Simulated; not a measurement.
**Al3Ru2: convergence and cost**

This session on Al3Ru2 sets out to see how the mixing step moves the results.

Method: DFT PBEsol, scalar-relativistic, plane waves, PAW.

3 further runs of the same task are left out: 2 that didn't finish, 1 set aside as unsound or not needed. Runs told in other sessions of the task aren't counted.

### 1 The starting structure

Symmetry: I4/mmm, No. 139, tetragonal system. The conventional cell has a = 3.078 Å, b = 3.078 Å, c = 14.286 Å, α = 90.00°, β = 90.00°, γ = 90.00°. Al (site symmetry 4/mmm) has 8 Ru at 2.65 Å and 2 Al at 2.77 Å in its first shell of neighbours. Around Al (site symmetry 4mm) lie 5 Ru at 2.51 to 2.86 Å and 5 Al at 2.70 to 2.77 Å. Around Ru (site symmetry 4mm) lie 9 Al at 2.51 to 2.86 Å.

Structure file:

```
CELL_PARAMETERS angstrom
-1.53890 1.53890 7.14310
1.53890 -1.53890 7.14310
1.53890 1.53890 -7.14310
ATOMIC_POSITIONS crystal
Al 0.00000 0.00000 0.00000
Al 0.80618 0.80618 0.00000
Al 0.19382 0.19382 0.00000
Ru 0.60587 0.60587 0.00000
Ru 0.39413 0.39413 0.00000
```

Source of the structure: the Materials Project (structure only). It is taken as it stands there.

### 2 The base input

File input.yaml:

```yaml
crystal:
  lattice:
    - [-1.538900875, 1.538900875, 7.14310203]
    - [1.538900875, -1.538900875, 7.14310203]
    - [1.538900875, 1.538900875, -7.14310203]
  atoms:
    - { symbol: Al, position: [0.0, 0.0, 0.0] }
    - { symbol: Al, position: [0.80618462, 0.80618462, 0.0] }
    - { symbol: Al, position: [0.19381538, 0.19381538, 0.0] }
    - { symbol: Ru, position: [0.60586857, 0.60586857, 0.0] }
    - { symbol: Ru, position: [0.39413143, 0.39413143, 0.0] }
basis:
  ecutwfc: 420
kpoints:
  mp_grid: { grid: [16, 16, 16] }
hamiltonian:
  xc: pbesol
scf:
  occupations: { method: gaussian, width: 0.1 }
output:
  forces: true
  stress: true
  eigenvalues: true
  populations: true
```

It was run beforehand and gave: -2642.0028 eV/atom at zero smearing, pressure -1.03 GPa, largest force 0.032 eV/Å, no gap on the mesh, in 6 SCF cycles and 30 s.

### 3 Mixing step set to 0.05

Changes to input.yaml since step 2:

```diff
@@ -19,2 +19,6 @@
   occupations: { method: gaussian, width: 0.1 }
+  mixing: { beta: 0.05 }
+  max_iter: 120
+  lower_state_search: "off"
+  initial_density: { chi_scale: 0, normalization: atom }
 output:
@@ -23,2 +27 @@
   eigenvalues: true
-  populations: true
```

Run with:

```console
$ dft run input.yaml --threads 1 --pin off --max-ram 2560MiB --backend cpu --events-out ev --progress --plain --runs-dir out
```

Standard output:

```text
Warning: RAYON_NUM_THREADS=1 ignored (pool sized by the plan → 1); use --threads N
basis.fft_grid_basis auto: the FFT boxes are laid along the combinations [[1, 0, 1], [0, 1, 1], [0, 0, 1]] of the cell's own vectors, 3.078, 3.078 and 7.467 Å long. The dense box has 24×24×50 points. Along the cell's own vectors, as sized, it would have 50×50×50, 4.34 times as many. Of the 16 symmetry operations that the crystal satisfies within crystal.symmetry.tolerance (time reversal apart; of a slab, those that keep its plane) the dense box along the cell's own vectors carries 16, and the one as laid loses 12 of those. basis.fft_grid_basis: typed keeps the cell's own vectors: state it where this run's energies or levels are differenced outside the engine with another run's, or held beside a run that keeps those vectors.
Engine: dft, aarch64-unknown-linux-gnu
Pseudopotentials: kind: paw
Pseudopotential: Al, paw, valence charge 3, recommended cutoff 420 eV (normal), Al.paw
Pseudopotential: Ru, paw, valence charge 16, recommended cutoff 420 eV (normal), Ru.paw
Functional definition: PBEsol
  exchange = pbesol_x
  correlation = pbesol_c
Crystal: 5 atoms, lattice volume = 67.666 Å³
Basis set: ecut = 420 eV, 1331 PW (Γ), FFT grids on a1+a3, a2+a3, a3, exchange–correlation on 48×48×100 points (8 copies of the dense FFT grid, shifted against one another)
Bands: 26, of which v1, the nominal top of the filled ones, is band 21 counted from 1 (20 counted from 0)
Symmetry: 16 space group operations
Space group: I4/mmm (ITA 139), of the structure as read, at distance tolerance 4.1e-5 Å
k-points: 349 of 4096
Non-local potential: Al, projectors of the file, l = 0: 2, l = 1: 2, l = 2: 1
Non-local potential: Ru, projectors of the file, l = 0: 3, l = 1: 2, l = 2: 2, l = 3: 1
PAW form: soft (Blöchl's): semilocal exchange-correlation on the pseudo side does not see the compensation charge
PAW frozen core: Al, regenerated for the run's functional, and the local potential with it (the file was generated under x = pbe(κ = 0.804, μ = 0.2195149727645171), c = pbe(β = 0.06672455060314922))
PAW frozen core: Ru, regenerated for the run's functional, and the local potential with it (the file was generated under x = pbe(κ = 0.804, μ = 0.2195149727645171), c = pbe(β = 0.06672455060314922))
PAW one-centre angular grid: Al, 110 points (default); XC on 64 Gauss nodes
PAW one-centre angular grid: Ru, 590 points (default); XC on 64 Gauss nodes
Initial density: superposition of atomic densities (neutral atoms: chi_scale 0, normalization atom)
Initial wavefunctions: pseudopotential atomic-orbital guess
Functional: x = pbesol(κ = 0.804, μ = 0.12345679012345678), c = pbesol(β = 0.046)
SCF iter   1: F=—  HF=-13211.672606 eV  |F-HF|=—  |Δ(HF+E_count)|=         —  Δρ=9.76e-2  dr2=7.20e0  ethr=3.10e-3  ⟨swp⟩=6.6  Hψ=41799  notcnv=0
preconditioner: auto → Kerker (q_TF=auto, 2.510 Å⁻¹)  [metal: Δε(μ)=0.017 eV  Ē_g=6.715 eV  σ=0.100 eV  W_gap=0.10  n_scr=20 (ndim 8)  ℏωp=22.6 eV  f_vac=0.000  D(μ)=1.99/eV (n_scr^D=12)]
SCF iter   2: F=—  HF=-13211.412198 eV  |F-HF|=—  |Δ(HF+E_count)|=   2.60e-1  Δρ=8.94e-2  dr2=5.89e0  ethr=3.10e-3  ⟨swp⟩=1.0  Hψ=11866  notcnv=0
SCF iter   3: F=—  HF=-13210.147589 eV  |F-HF|=—  |Δ(HF+E_count)|=    1.26e0  Δρ=2.27e-2  dr2=3.63e-1  ethr=3.10e-3  ⟨swp⟩=2.6  Hψ=17465  notcnv=0  defer=48
SCF iter   4: F=—  HF=-13210.062230 eV  |F-HF|=—  |Δ(HF+E_count)|=   8.54e-2  Δρ=1.18e-2  dr2=1.03e-1  ethr=8.85e-4  ⟨swp⟩=1.9  Hψ=12438  notcnv=0  defer=394
SCF iter   5: F=—  HF=-13210.017473 eV  |F-HF|=—  |Δ(HF+E_count)|=   4.48e-2  Δρ=1.71e-3  dr2=1.43e-3  ethr=2.51e-4  ⟨swp⟩=2.1  Hψ=14439  notcnv=0  defer=394
SCF iter   6: F=—  HF=-13210.016921 eV  |F-HF|=—  |Δ(HF+E_count)|=   5.53e-4  Δρ=3.36e-4  dr2=6.03e-5  ethr=3.48e-6  ⟨swp⟩=2.9  Hψ=15121  notcnv=0  defer=394
SCF iter   7: F=—  HF=-13210.016879 eV  |F-HF|=—  |Δ(HF+E_count)|=   4.17e-5  Δρ=1.03e-4  dr2=7.65e-6  ethr=1.47e-7  ⟨swp⟩=2.1  Hψ=12731  notcnv=0  defer=394
SCF iter   8: F=—  HF=-13210.016878 eV  |F-HF|=—  |Δ(HF+E_count)|=   1.46e-6  Δρ=1.36e-5  dr2=1.22e-7  ethr=1.87e-8  ⟨swp⟩=2.6  Hψ=14788  notcnv=0  defer=394
SCF iter   9: F=-13210.016878 eV  HF=-13210.016878 eV  |F-HF|=4.72e-9  |Δ(HF+E_count)|=   4.91e-8  Δρ=3.69e-6  dr2=8.20e-9  ethr=2.44e-10  ⟨swp⟩=9.3  Hψ=38330  notcnv=0
SCF 1 converged in 9 iterations: F = -13210.016878 eV  dr2 = 8.20e-9
SCF converged after 9 iterations
Free energy (F): -13210.016878 eV
Harris-Foulkes:  -13210.016878 eV  (|F-HF|=4.72e-9)
Internal energy: -13210.010697 eV  (E = F + TS)
E sigma→0 (E₀):  -13210.013787 eV
Entropy (-TS):   -0.006181 eV (-1.236 meV/atom)
Fermi energy:    14.641572 eV
--- Per-component energies (eV) ---
  E_band       = -268.861014
  E_kinetic    = 1111.846982
  E_local      = -4087.961763  (includes V_loc(G=0)·N_el)
  E_nonlocal   = 722.953957
  E_hartree    = 1507.410622
  E_xc         = -502.308814
  E_vxc        = -571.540248  (∫ρ·V_xc dr)
  E_paw        = -8165.564193  (= ΣΔE_a)
  E_vpaw       = -458.981990  (= ΣTr[D̂ρ^β])
  E_aug_tail   = -0.000385  (compensation charges beyond the density's cutoff)
  E_ewald      = -3796.951110
  E_core_change = 0.564009  (= ΣΔE_core)
  E_smearing   = -0.006181  (= −TS)
  E_closure    = 0.000000  (closes the sum)
  Σ components = -13210.016878   (vs F -13210.016878, Δ=0.00e0)
--- Forces (eV/Å), atoms counted from 1 ---
  atom   1  Al    -0.00000000     0.00000000     0.00000000
  atom   2  Al     0.00000000    -0.00000000     0.03165192
  atom   3  Al     0.00000000    -0.00000000    -0.03165192
  atom   4  Ru     0.00000000    -0.00000000    -0.02947591
  atom   5  Ru     0.00000000     0.00000000     0.02947591
  max |Σ_I F_I| component: 6.07e-18 eV/Å
--- Stress (GPa, compression-positive) ---
       -0.919948       0.000000      -0.000000
        0.000000      -0.919948       0.000000
       -0.000000       0.000000      -1.238162
  P = ⅓ Tr σ = -1.0260 GPa (-10.260 kbar)
--- Band table (eV; the first three rows and the last of 349) ---
  k-point 0: bands = ["-57.1500", "-57.1433", "-27.2395", "-27.1744", "-27.1744", "-27.1665", "-27.1665", "-27.1457", "4.3106", "7.2533", "7.4616", "10.9312", "11.1817", "11.4426", "13.1520", "13.2747", "13.2747", "13.7898", "13.7898", "14.4247", "14.5621", "17.9952", "19.2798", "20.0585", "20.0585", "20.6222"]
  k-point 1: bands = ["-57.1492", "-57.1425", "-27.2381", "-27.1802", "-27.1797", "-27.1722", "-27.1718", "-27.1445", "4.4436", "7.3340", "7.6072", "10.9848", "11.2310", "11.4802", "13.1070", "13.1527", "13.3185", "13.6783", "13.7361", "14.2416", "14.4037", "18.1678", "19.2313", "19.3515", "19.6936", "20.3813"]
  k-point 2: bands = ["-57.1469", "-57.1402", "-27.2341", "-27.1964", "-27.1948", "-27.1879", "-27.1867", "-27.1414", "4.8354", "7.5688", "8.0266", "11.1367", "11.3741", "11.5685", "12.8335", "12.9894", "13.4083", "13.4330", "13.5788", "13.7462", "13.9812", "18.3606", "18.4457", "19.2779", "19.5341", "19.8352"]
  k-point 348: bands = ["-57.1500", "-57.1433", "-27.2378", "-27.1744", "-27.1744", "-27.1665", "-27.1665", "-27.1474", "4.7789", "5.5835", "9.3542", "10.5673", "11.0890", "11.5535", "12.7043", "13.0555", "13.0555", "14.1296", "14.1296", "14.4408", "14.5453", "16.9989", "18.9633", "18.9633", "20.3472", "21.6803"]
```

It took 29 s on 1 thread of Arm Neoverse V2, shared host; peak memory 0.64 GiB.

Read-out: -2642.0028 eV/atom at zero smearing, pressure -1.03 GPa, largest force 0.032 eV/Å and no gap on the mesh.

### 4 Mixing step: 0.1

Changes to input.yaml since step 3:

```diff
@@ -19,3 +19,3 @@
   occupations: { method: gaussian, width: 0.1 }
-  mixing: { beta: 0.05 }
+  mixing: { beta: 0.1 }
   max_iter: 120
```

Run with:

```console
$ dft run input.yaml --threads 1 --pin off --max-ram 2560MiB --backend cpu --events-out ev --progress --plain --runs-dir out
```

Standard output:

```text
Warning: RAYON_NUM_THREADS=1 ignored (pool sized by the plan → 1); use --threads N
basis.fft_grid_basis auto: the FFT boxes are laid along the combinations [[1, 0, 1], [0, 1, 1], [0, 0, 1]] of the cell's own vectors, 3.078, 3.078 and 7.467 Å long. The dense box has 24×24×50 points. Along the cell's own vectors, as sized, it would have 50×50×50, 4.34 times as many. Of the 16 symmetry operations that the crystal satisfies within crystal.symmetry.tolerance (time reversal apart; of a slab, those that keep its plane) the dense box along the cell's own vectors carries 16, and the one as laid loses 12 of those. basis.fft_grid_basis: typed keeps the cell's own vectors: state it where this run's energies or levels are differenced outside the engine with another run's, or held beside a run that keeps those vectors.
[... 7 set-up lines as earlier in the session ...]
Crystal: 5 atoms, lattice volume = 67.666 Å³
Basis set: ecut = 420 eV, 1331 PW (Γ), FFT grids on a1+a3, a2+a3, a3, exchange–correlation on 48×48×100 points (8 copies of the dense FFT grid, shifted against one another)
Bands: 26, of which v1, the nominal top of the filled ones, is band 21 counted from 1 (20 counted from 0)
[... 2 set-up lines as earlier in the session ...]
k-points: 349 of 4096
[... 10 set-up lines as earlier in the session ...]
SCF iter   1: F=—  HF=-13211.672606 eV  |F-HF|=—  |Δ(HF+E_count)|=         —  Δρ=9.76e-2  dr2=7.20e0  ethr=3.10e-3  ⟨swp⟩=6.6  Hψ=41799  notcnv=0
preconditioner: auto → Kerker (q_TF=auto, 2.510 Å⁻¹)  [metal: Δε(μ)=0.017 eV  Ē_g=6.715 eV  σ=0.100 eV  W_gap=0.10  n_scr=20 (ndim 8)  ℏωp=22.6 eV  f_vac=0.000  D(μ)=1.99/eV (n_scr^D=12)]
SCF iter   2: F=—  HF=-13211.174031 eV  |F-HF|=—  |Δ(HF+E_count)|=   4.99e-1  Δρ=8.11e-2  dr2=4.70e0  ethr=3.10e-3  ⟨swp⟩=2.0  Hψ=13090  notcnv=0  defer=158
SCF iter   3: F=—  HF=-13210.143888 eV  |F-HF|=—  |Δ(HF+E_count)|=    1.03e0  Δρ=2.23e-2  dr2=3.41e-1  ethr=3.10e-3  ⟨swp⟩=2.5  Hψ=16847  notcnv=0  defer=184
SCF iter   4: F=—  HF=-13210.044604 eV  |F-HF|=—  |Δ(HF+E_count)|=   9.93e-2  Δρ=9.17e-3  dr2=6.03e-2  ethr=8.32e-4  ⟨swp⟩=2.0  Hψ=12833  notcnv=0  defer=402
SCF iter   5: F=—  HF=-13210.017220 eV  |F-HF|=—  |Δ(HF+E_count)|=   2.74e-2  Δρ=1.08e-3  dr2=6.84e-4  ethr=1.47e-4  ⟨swp⟩=2.2  Hψ=14546  notcnv=0  defer=402
SCF iter   6: F=—  HF=-13210.016917 eV  |F-HF|=—  |Δ(HF+E_count)|=   3.03e-4  Δρ=2.74e-4  dr2=4.41e-5  ethr=1.67e-6  ⟨swp⟩=2.5  Hψ=14619  notcnv=0  defer=402
SCF iter   7: F=—  HF=-13210.016878 eV  |F-HF|=—  |Δ(HF+E_count)|=   3.81e-5  Δρ=8.09e-5  dr2=5.31e-6  ethr=1.08e-7  ⟨swp⟩=2.2  Hψ=13463  notcnv=0  defer=402
SCF iter   8: F=-13210.016878 eV  HF=-13210.016878 eV  |F-HF|=2.83e-8  |Δ(HF+E_count)|=   9.60e-7  Δρ=8.53e-6  dr2=5.03e-8  ethr=2.44e-10  ⟨swp⟩=8.5  Hψ=48167  notcnv=0
SCF 1 converged in 8 iterations: F = -13210.016878 eV  dr2 = 5.03e-8
SCF converged after 8 iterations
Free energy (F): -13210.016878 eV
Harris-Foulkes:  -13210.016878 eV  (|F-HF|=2.83e-8)
Internal energy: -13210.010697 eV  (E = F + TS)
E sigma→0 (E₀):  -13210.013787 eV
Entropy (-TS):   -0.006180 eV (-1.236 meV/atom)
Fermi energy:    14.641586 eV
--- Per-component energies (eV) ---
  E_band       = -268.861608
  E_kinetic    = 1111.847596
  E_local      = -4087.967288  (includes V_loc(G=0)·N_el)
  E_nonlocal   = 722.954549
  E_hartree    = 1507.415230
  E_xc         = -502.308852
  E_vxc        = -571.540308  (∫ρ·V_xc dr)
  E_paw        = -8165.564446  (= ΣΔE_a)
  E_vpaw       = -458.981914  (= ΣTr[D̂ρ^β])
  E_aug_tail   = -0.000385  (compensation charges beyond the density's cutoff)
  E_ewald      = -3796.951110
  E_core_change = 0.564009  (= ΣΔE_core)
  E_smearing   = -0.006180  (= −TS)
  E_closure    = -0.000000  (closes the sum)
  Σ components = -13210.016878   (vs F -13210.016878, Δ=0.00e0)
--- Forces (eV/Å), atoms counted from 1 ---
  atom   1  Al    -0.00000000     0.00000000     0.00000000
  atom   2  Al     0.00000000    -0.00000000     0.03172407
  atom   3  Al     0.00000000    -0.00000000    -0.03172407
  atom   4  Ru     0.00000000     0.00000000    -0.02955093
  atom   5  Ru     0.00000000    -0.00000000     0.02955093
  max |Σ_I F_I| component: 1.39e-17 eV/Å
--- Stress (GPa, compression-positive) ---
       -0.920065      -0.000000      -0.000000
       -0.000000      -0.920065       0.000000
        0.000000      -0.000000      -1.237410
  P = ⅓ Tr σ = -1.0258 GPa (-10.258 kbar)
--- Band table (eV; the first three rows and the last of 349) ---
  k-point 0: bands = ["-57.1501", "-57.1433", "-27.2395", "-27.1744", "-27.1744", "-27.1666", "-27.1666", "-27.1457", "4.3106", "7.2533", "7.4616", "10.9313", "11.1816", "11.4425", "13.1520", "13.2747", "13.2747", "13.7899", "13.7899", "14.4247", "14.5620", "17.9952", "19.2798", "20.0585", "20.0585", "20.6221"]
  k-point 1: bands = ["-57.1493", "-57.1425", "-27.2381", "-27.1802", "-27.1797", "-27.1722", "-27.1718", "-27.1445", "4.4436", "7.3340", "7.6072", "10.9848", "11.2310", "11.4801", "13.1071", "13.1527", "13.3185", "13.6783", "13.7361", "14.2416", "14.4037", "18.1677", "19.2314", "19.3515", "19.6936", "20.3813"]
  k-point 2: bands = ["-57.1469", "-57.1402", "-27.2341", "-27.1965", "-27.1949", "-27.1880", "-27.1868", "-27.1414", "4.8355", "7.5688", "8.0265", "11.1367", "11.3740", "11.5685", "12.8335", "12.9894", "13.4083", "13.4330", "13.5789", "13.7462", "13.9812", "18.3606", "18.4457", "19.2780", "19.5341", "19.8351"]
  k-point 348: bands = ["-57.1500", "-57.1434", "-27.2378", "-27.1745", "-27.1745", "-27.1665", "-27.1665", "-27.1474", "4.7789", "5.5835", "9.3542", "10.5673", "11.0889", "11.5534", "12.7043", "13.0555", "13.0555", "14.1296", "14.1296", "14.4407", "14.5452", "16.9989", "18.9634", "18.9634", "20.3472", "21.6803"]
```

Wall time 27 s (1 thread of Arm Neoverse V2, shared host); peak memory 0.64 GiB.

Read-out: -2642.0028 eV/atom at zero smearing, pressure -1.03 GPa, largest force 0.032 eV/Å and no gap on the mesh.

### 5 Mixing step: 0.6

Changes to input.yaml since step 4:

```diff
@@ -19,3 +19,3 @@
   occupations: { method: gaussian, width: 0.1 }
-  mixing: { beta: 0.1 }
+  mixing: { beta: 0.6 }
   max_iter: 120
```

Run with:

```console
$ dft run input.yaml --threads 1 --pin off --max-ram 2560MiB --backend cpu --events-out ev --progress --plain --runs-dir out
```

Standard output:

```text
Warning: RAYON_NUM_THREADS=1 ignored (pool sized by the plan → 1); use --threads N
basis.fft_grid_basis auto: the FFT boxes are laid along the combinations [[1, 0, 1], [0, 1, 1], [0, 0, 1]] of the cell's own vectors, 3.078, 3.078 and 7.467 Å long. The dense box has 24×24×50 points. Along the cell's own vectors, as sized, it would have 50×50×50, 4.34 times as many. Of the 16 symmetry operations that the crystal satisfies within crystal.symmetry.tolerance (time reversal apart; of a slab, those that keep its plane) the dense box along the cell's own vectors carries 16, and the one as laid loses 12 of those. basis.fft_grid_basis: typed keeps the cell's own vectors: state it where this run's energies or levels are differenced outside the engine with another run's, or held beside a run that keeps those vectors.
[... 7 set-up lines as earlier in the session ...]
Crystal: 5 atoms, lattice volume = 67.666 Å³
Basis set: ecut = 420 eV, 1331 PW (Γ), FFT grids on a1+a3, a2+a3, a3, exchange–correlation on 48×48×100 points (8 copies of the dense FFT grid, shifted against one another)
Bands: 26, of which v1, the nominal top of the filled ones, is band 21 counted from 1 (20 counted from 0)
[... 2 set-up lines as earlier in the session ...]
k-points: 349 of 4096
[... 10 set-up lines as earlier in the session ...]
SCF iter   1: F=—  HF=-13211.672606 eV  |F-HF|=—  |Δ(HF+E_count)|=         —  Δρ=9.76e-2  dr2=7.20e0  ethr=3.10e-3  ⟨swp⟩=6.6  Hψ=41799  notcnv=0
preconditioner: auto → Kerker (q_TF=auto, 2.510 Å⁻¹)  [metal: Δε(μ)=0.017 eV  Ē_g=6.715 eV  σ=0.100 eV  W_gap=0.10  n_scr=20 (ndim 8)  ℏωp=22.6 eV  f_vac=0.000  D(μ)=1.99/eV (n_scr^D=12)]
SCF iter   2: F=—  HF=-13210.252452 eV  |F-HF|=—  |Δ(HF+E_count)|=    1.42e0  Δρ=3.31e-2  dr2=1.03e0  ethr=3.10e-3  ⟨swp⟩=2.3  Hψ=20004  notcnv=0  defer=375
SCF iter   3: F=—  HF=-13210.104793 eV  |F-HF|=—  |Δ(HF+E_count)|=   1.48e-1  Δρ=1.74e-2  dr2=2.19e-1  ethr=2.52e-3  ⟨swp⟩=2.1  Hψ=13423  notcnv=0  defer=390
SCF iter   4: F=—  HF=-13210.017676 eV  |F-HF|=—  |Δ(HF+E_count)|=   8.71e-2  Δρ=2.99e-3  dr2=3.28e-3  ethr=5.35e-4  ⟨swp⟩=2.2  Hψ=14940  notcnv=0  defer=397
SCF iter   5: F=—  HF=-13210.016981 eV  |F-HF|=—  |Δ(HF+E_count)|=   6.95e-4  Δρ=5.83e-4  dr2=1.91e-4  ethr=8.00e-6  ⟨swp⟩=2.8  Hψ=15560  notcnv=0  defer=395
SCF iter   6: F=—  HF=-13210.016907 eV  |F-HF|=—  |Δ(HF+E_count)|=   7.38e-5  Δρ=1.50e-4  dr2=1.59e-5  ethr=4.66e-7  ⟨swp⟩=2.2  Hψ=13084  notcnv=0  defer=395
SCF iter   7: F=—  HF=-13210.016878 eV  |F-HF|=—  |Δ(HF+E_count)|=   2.97e-5  Δρ=1.90e-5  dr2=2.70e-7  ethr=3.88e-8  ⟨swp⟩=2.7  Hψ=15718  notcnv=0  defer=395
SCF iter   8: F=-13210.016878 eV  HF=-13210.016878 eV  |F-HF|=1.88e-8  |Δ(HF+E_count)|=   8.02e-8  Δρ=4.72e-6  dr2=2.54e-8  ethr=2.44e-10  ⟨swp⟩=9.2  Hψ=40367  notcnv=0
SCF 1 converged in 8 iterations: F = -13210.016878 eV  dr2 = 2.54e-8
SCF converged after 8 iterations
Free energy (F): -13210.016878 eV
Harris-Foulkes:  -13210.016878 eV  (|F-HF|=1.88e-8)
Internal energy: -13210.010696 eV  (E = F + TS)
E sigma→0 (E₀):  -13210.013787 eV
Entropy (-TS):   -0.006181 eV (-1.236 meV/atom)
Fermi energy:    14.641586 eV
--- Per-component energies (eV) ---
  E_band       = -268.859690
  E_kinetic    = 1111.845823
  E_local      = -4087.953896  (includes V_loc(G=0)·N_el)
  E_nonlocal   = 722.952227
  E_hartree    = 1507.404860
  E_xc         = -502.308768
  E_vxc        = -571.540179  (∫ρ·V_xc dr)
  E_paw        = -8165.563457  (= ΣΔE_a)
  E_vpaw       = -458.981490  (= ΣTr[D̂ρ^β])
  E_aug_tail   = -0.000385  (compensation charges beyond the density's cutoff)
  E_ewald      = -3796.951110
  E_core_change = 0.564009  (= ΣΔE_core)
  E_smearing   = -0.006181  (= −TS)
  E_closure    = -0.000000  (closes the sum)
  Σ components = -13210.016878   (vs F -13210.016878, Δ=0.00e0)
--- Forces (eV/Å), atoms counted from 1 ---
  atom   1  Al    -0.00000000     0.00000000     0.00000000
  atom   2  Al     0.00000000    -0.00000000     0.03160581
  atom   3  Al     0.00000000    -0.00000000    -0.03160581
  atom   4  Ru     0.00000000     0.00000000    -0.02942916
  atom   5  Ru     0.00000000     0.00000000     0.02942916
  max |Σ_I F_I| component: 1.39e-17 eV/Å
--- Stress (GPa, compression-positive) ---
       -0.919912       0.000000       0.000000
        0.000000      -0.919912      -0.000000
       -0.000000       0.000000      -1.238527
  P = ⅓ Tr σ = -1.0261 GPa (-10.261 kbar)
--- Band table (eV; the first three rows and the last of 349) ---
  k-point 0: bands = ["-57.1500", "-57.1433", "-27.2395", "-27.1743", "-27.1743", "-27.1665", "-27.1665", "-27.1456", "4.3106", "7.2533", "7.4617", "10.9313", "11.1817", "11.4426", "13.1520", "13.2747", "13.2747", "13.7899", "13.7899", "14.4248", "14.5621", "17.9952", "19.2798", "20.0585", "20.0585", "20.6222"]
  k-point 1: bands = ["-57.1492", "-57.1424", "-27.2380", "-27.1801", "-27.1796", "-27.1721", "-27.1717", "-27.1445", "4.4436", "7.3340", "7.6072", "10.9848", "11.2310", "11.4802", "13.1070", "13.1527", "13.3186", "13.6783", "13.7361", "14.2417", "14.4038", "18.1678", "19.2313", "19.3515", "19.6936", "20.3813"]
  k-point 2: bands = ["-57.1468", "-57.1401", "-27.2341", "-27.1964", "-27.1948", "-27.1879", "-27.1867", "-27.1413", "4.8354", "7.5688", "8.0266", "11.1367", "11.3741", "11.5686", "12.8336", "12.9894", "13.4083", "13.4331", "13.5788", "13.7462", "13.9813", "18.3606", "18.4457", "19.2779", "19.5341", "19.8352"]
  k-point 348: bands = ["-57.1500", "-57.1433", "-27.2378", "-27.1744", "-27.1744", "-27.1664", "-27.1664", "-27.1473", "4.7788", "5.5835", "9.3542", "10.5673", "11.0890", "11.5535", "12.7043", "13.0555", "13.0555", "14.1296", "14.1296", "14.4408", "14.5453", "16.9990", "18.9633", "18.9633", "20.3472", "21.6803"]
```

It took 27 s on 1 thread of Arm Neoverse V2, shared host; peak memory 0.64 GiB.

This run gives -2642.0028 eV/atom at zero smearing, pressure -1.03 GPa, largest force 0.032 eV/Å and no gap on the mesh.

(Continued in part 2 of 2.)
